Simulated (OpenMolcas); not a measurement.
# Os⁵⁺ among point charges: CASSCF and CASPT2 levels and susceptibility, part 2 of 2

Aim: the splitting of the states of Os⁵⁺ in the field of 3 point charges, its lowest levels with spin-orbit coupling and its magnetic susceptibility.

OpenMolcas 26.06; ANO-RCC-VTZP, DKH2, active space 3 electrons in 5 orbitals (5d), orbitals: per spin and parity. Surroundings: 3 point charges of -1 e arranged as a planar triangle (D3h), 1.93 Å from the ion. Earlier steps stand in the parts before.

**8. What came out**

What follows sums up all 2 parts.

| quantity | value |
| --- | --- |
| method | SS-CASPT2, IPEA 0.25, imaginary shift 0.1 (closed shells correlated: 4f 5s 5p) |
| spin-free ground state | 4A2, 1-fold in its orbital part |
| first state of the same spin within the active space | 4A2 at 155 cm⁻¹ |
| lowest level | 2-fold E3/2, g = 0.00, 0.00, 1.46 |
| next level | 2258.6 cm⁻¹ |
| χT at 300 K | 0.09 cm³ K/mol |
| effective moment at 300 K | 0.86 μB |

Cost by method:

| method | time of its own steps | time with the reference |
| --- | --- | --- |
| A. CASSCF | 12 s | 12 s |
| B. SS-CASPT2, IPEA 0.25, imaginary shift 0.1, +4f 5s 5p | 41 s | 53 s |

Times are of one thread on a shared host.

The spin-free ground state (4A2) comes to 67 % from free-ion F terms and keeps the highest spin of the shell. χT at 300 K is 0.09, against 1.88 cm³ K/mol for the spin alone, so spin-orbit coupling lowers it. CASPT2 does not keep the components of a term degenerate, and the means are used. The field of point charges can differ much from that of real complexes. Point charges carry no covalency, so the field is a model and not that of real ligands.

Cost: of two timed runs behind this, the shorter took 12 s of wall time and the longer 41 s, on one thread (processor not recorded). Launch command: `OMP_NUM_THREADS=1 MOLCAS_MEM=1689 MOLCAS_PROJECT=a pymolcas a.inp > a.log`.
